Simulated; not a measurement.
# NbC: stress in a strained cell, part 2 of 2

NbC is deformed so: zz strain of -1 %. What stress and forces result, by LAPW, PAW and all-electron datasets made for the crystal?

DFT PBEsol; a database cell (COD). «Crystal datasets» are all-electron PAW datasets made for this crystal. Earlier steps stand in the parts before.

## 5. Datasets made for this crystal

File input.yaml:

```yaml
crystal:
  lattice:
    - [0.0, 2.2, 2.178]
    - [2.2, 0.0, 2.178]
    - [2.2, 2.2, 0.0]
  atoms:
    - { symbol: Nb, position: [0.0, 0.0, 0.0] }
    - { symbol: C, position: [0.5, 0.5, 0.5] }
kpoints:
  mp_grid: { grid: [14, 14, 14] }
scf:
  occupations: { method: fermi_dirac, width: 0.08 }
hamiltonian:
  xc: pbesol
  pseudopotentials: { kind: all_electron, datasets: crystal }
output:
  forces: true
  stress: true
  eigenvalues: true
  efg: { contact_densities: true }
```

Command:

```
dft run input.yaml --threads 1 --pin off --max-ram 3072MiB --backend cpu --events-out ev --progress --plain --runs-dir out
```

Standard output:

```text
hamiltonian.pseudopotentials.datasets: crystal makes datasets for this crystal and solves the spheres of its atoms anew in each pass: cutoff 340.0 eV, the density's 1360.0 eV; for an error of 0.50 meV an atom under PBE, 1.0 meV for the cell; an energy difference from a run of another recipe may be off by several times the error for the cell, under r2SCAN by more, where some 0.1 meV an atom stays at smaller errors; C in spheres of 0.953 Å, 4 of its electrons in bands; Nb in spheres of 1.217 Å, 13 of its electrons in bands
band count auto-derived: 15 (N_el = 17.0; filled up to band 9; 13 by the electrons, moments and atoms)
Nb: output.efg is read without spin–orbit coupling, which moves field gradients at and beside such atoms by some per cent and up to a factor of two; PAW files take it under magnetization.noncollinear and magnetization.spin_orbit
Engine: dft
Pseudopotentials: kind: all_electron
Pseudopotential: Nb, paw, valence charge 13, recommended cutoff 340 eV (normal), Koelling and Harmon's equation, gaussian nucleus
Pseudopotential: C, paw, valence charge 4, recommended cutoff 340 eV (normal), Koelling and Harmon's equation, gaussian nucleus
Functional definition: PBEsol
  exchange = pbesol_x
  correlation = pbesol_c
Crystal: 2 atoms, lattice volume = 21.083 Å³
Basis set: ecut = 340 eV, 307 PW (Γ), exchange–correlation on 40×40×40 points (8 copies of the dense FFT grid, shifted against one another)
Bands: 15, of which v1, the nominal top of the filled ones, is band 9 counted from 1 (8 counted from 0)
Symmetry: 16 space group operations
Space group: I4/mmm (ITA 139), of the structure as read, at distance tolerance 2.8e-5 Å
k-points: 244 of 2744
Non-local potential: Nb, projectors of the file, l = 0: 2, l = 1: 2, l = 2: 1
Non-local potential: C, projectors of the file, l = 0: 1, l = 1: 1
PAW form: soft (Blöchl's): semilocal exchange-correlation on the pseudo side does not see the compensation charge
PAW one-centre angular grid: Nb, 590 points (default); XC on its mesh's 1847 points in the sphere
PAW one-centre angular grid: C, 110 points (default); XC on its mesh's 1953 points in the sphere
Initial density: superposition of atomic densities (neutral atoms: chi_scale 0, normalization atom)
Initial wavefunctions: pseudopotential atomic-orbital guess
Functional: x = pbesol(κ = 0.804, μ = 0.12345679012345678), c = pbesol(β = 0.046)
iter 1 solved again at ethr=8.58e-2 eV; its pass at ethr=1.00e-1 eV (dr2=1.46e1 eV) is discarded
SCF iter   1: F=—  HF=-104926.120702 eV  |F-HF|=—  |Δ(HF+E_count)|=         —  Δρ=2.20e-1  dr2=1.40e1  ethr=8.58e-2  ⟨swp⟩=2.0  Hψ=19969  notcnv=0
preconditioner: auto → none  [metal: Δε(μ)=0.012 eV  Ē_g=22.802 eV  σ=0.080 eV  W_gap=0.04  n_scr=8 (ndim 8)  ℏωp=31.3 eV  f_vac=0.000  D(μ)=0.71/eV (n_scr^D=0)  sad-step TF]
iter 2 solved again at ethr=8.07e-3 eV; its pass at ethr=8.22e-2 eV (dr2=1.37e0 eV) is discarded
SCF iter   2: F=—  HF=-104923.064617 eV  |F-HF|=—  |Δ(HF+E_count)|=    3.06e0  Δρ=6.93e-2  dr2=1.36e0  ethr=8.07e-3  ⟨swp⟩=2.2  Hψ=14701  notcnv=0  defer=12
SCF iter   3: F=—  HF=-104922.769120 eV  |F-HF|=—  |Δ(HF+E_count)|=   2.95e-1  Δρ=4.17e-2  dr2=3.41e-1  ethr=8.01e-3  ⟨swp⟩=3.2  Hψ=9334  notcnv=0  defer=15
SCF iter   4: F=—  HF=-104922.734064 eV  |F-HF|=—  |Δ(HF+E_count)|=   3.51e-2  Δρ=1.32e-2  dr2=2.48e-2  ethr=2.01e-3  ⟨swp⟩=2.2  Hψ=7363  notcnv=0  defer=25
SCF iter   5: F=—  HF=-104922.729773 eV  |F-HF|=—  |Δ(HF+E_count)|=   4.29e-3  Δρ=3.02e-3  dr2=1.34e-3  ethr=1.46e-4  ⟨swp⟩=2.8  Hψ=9840  notcnv=0  defer=14
SCF iter   6: F=—  HF=-104922.730366 eV  |F-HF|=—  |Δ(HF+E_count)|=   5.93e-4  Δρ=7.95e-4  dr2=6.89e-5  ethr=7.90e-6  ⟨swp⟩=2.8  Hψ=6113  notcnv=0  defer=2
SCF iter   7: F=—  HF=-104922.730358 eV  |F-HF|=—  |Δ(HF+E_count)|=   7.40e-6  Δρ=1.82e-4  dr2=3.81e-6  ethr=4.05e-7  ⟨swp⟩=2.6  Hψ=8918  notcnv=0  defer=1
SCF iter   8: F=-104922.730357 eV  HF=-104922.730358 eV  |F-HF|=1.54e-8  |Δ(HF+E_count)|=   6.09e-7  Δρ=1.71e-5  dr2=3.46e-8  ethr=2.24e-8  ⟨swp⟩=2.8  Hψ=6216  notcnv=0
SCF 1 converged in 8 iterations: F = -104922.730360 eV  dr2 = 3.46e-8
  Residual-converged pass: ⟨swp⟩=3.6  Hψ=8009  notcnv=0  max |occ|·‖R‖ = 5.2e-6 eV (tolerance 5.3e-6 eV)  dr2=3.36e-8  dr2_onsite=3.55e-8  max |Δocc| = 7.2e-8
SCF converged after 8 iterations
Free energy (F): -104922.730360 eV
Harris-Foulkes:  -104922.730360 eV  (|F-HF|=1.54e-8)
Internal energy: -104922.716691 eV  (E = F + TS)
E sigma→0 (E₀):  -104922.723526 eV
Entropy (-TS):   -0.013669 eV (-6.835 meV/atom)
Past the cutoff: the bands carry plane waves up to 1.75 times it, of which those up to 1.5 times it add -0.000274 eV an atom, each by itself; the spheres take 0.000159 eV an atom off the energy for waves past 1.75 times it
By the cutoff:   a pressure is off by up to 0.007 GPa (1.2 times the spheres' own share and the shells' term, over an atom's volume, and 0.004 GPa: a bound that held against runs at twice the plane waves)
Past the cutoffs: a stress includes 0.0016 GPa for waves and charges beyond them, in addition to the slope of what the spheres take
In the spheres:  the bands' charges fall short by 5.2e-7 e at most (sound up to 1e-3)
Fermi energy:    21.862751 eV
--- Per-component energies (eV) ---
  The terms above E_closure are by the made datasets' own strengths, without shells solved beside the bands.
--- Forces (eV/Å), atoms counted from 1 ---
  atom   1  Nb    -0.00000000     0.00000000     0.00000000
  atom   2  C      0.00000000     0.00000000    -0.00000000
  max |Σ_I F_I| component: 2.37e-30 eV/Å
--- Stress (GPa, compression-positive) ---
       13.024757       0.000000       0.000000
        0.000000      13.024757       0.000000
        0.000000      -0.000000      20.307857
  P = ⅓ Tr σ = 15.4525 GPa (154.525 kbar)
--- PAW observables at the nuclei: V_zz in 10²¹ V/m², potentials from the cell's mean, atoms counted from 1 ---
  atom   1  Nb V_zz =    -2.023473   η = 0.0000   by run symmetry: allowed
            electrostatic potential = -6144.099441 V   contact ρ = 540089.025843 e/Å³
  atom   2  C  V_zz =    -0.154915   η = 0.0000   by run symmetry: allowed
            electrostatic potential = -426.892782 V   contact ρ = 862.337095 e/Å³
--- Band table (eV; the first three rows and the last of 244) ---
  k-point 0: bands = ["-33.6856", "-9.3855", "-9.3848", "-9.3848", "8.1138", "20.3488", "20.3488", "20.4657", "21.5410", "21.5410", "21.6095", "22.1614", "22.2756", "30.1437"]
  k-point 1: bands = ["-33.6788", "-9.4411", "-9.3902", "-9.3899", "8.2564", "19.7860", "20.0913", "20.1754", "20.8981", "20.9401", "21.9106", "23.3409", "23.4526", "30.3772"]
  k-point 2: bands = ["-33.6594", "-9.5956", "-9.4053", "-9.4027", "8.6654", "18.6993", "19.1058", "19.1690", "21.1153", "21.1520", "22.3628", "24.9267", "25.0566", "30.9474"]
  k-point 243: bands = ["-33.4940", "-10.3048", "-9.7514", "-9.7514", "9.3947", "17.2688", "18.0824", "20.4761", "20.4761", "24.0312", "25.3988", "25.3988", "29.1559", "32.5731"]
```

Run time: 19 s. Hardware: 1 thread of Intel Xeon Platinum 8488C (Sapphire Rapids), shared host; peak memory 0.62 GiB.

This run gives: pressure 15.45 GPa; no gap; Vzz Nb1 -2.02 (η = 0.00), C2 -0.15 (η = 0.00) (10²¹ V/m²).

## 6. Stress and forces compared

Stress (GPa, compression positive):

```
          method     xx     yy     zz    yz    xz    xy
            LAPW  13.02  13.02  20.31  0.00  0.00  0.00
             PAW  13.08  13.08  20.37  0.00  0.00  0.00
crystal datasets  13.02  13.02  20.31  0.00  0.00  0.00
```

```
          method  pressure (GPa)  Vzz Nb1 (10²¹ V/m²)  Vzz C2 (10²¹ V/m²)  SCF cycles, all passes
            LAPW           15.45                    –                   –                      10
             PAW           15.51                -1.97               -0.15                       6
crystal datasets           15.45                -2.02               -0.15                       8
```

## 7. What came out

This closing draws on all 2 parts.

| quantity | value |
| --- | --- |
| pressure | LAPW 15.45, PAW 15.51, crystal datasets 15.45 GPa |
| largest shear or deviatoric stress (LAPW) | 4.86 GPa |

**Reading.** The largest part of the stress beyond the pressure is 4.86 GPa in size, in the zz component; the atoms are carried along and not relaxed. No run of the undeformed cell stands beside it, so the pressure holds what the given cell had before the change. PAW: stress within 0.06 GPa of LAPW. Crystal datasets: stress within 0.01 GPa of LAPW.
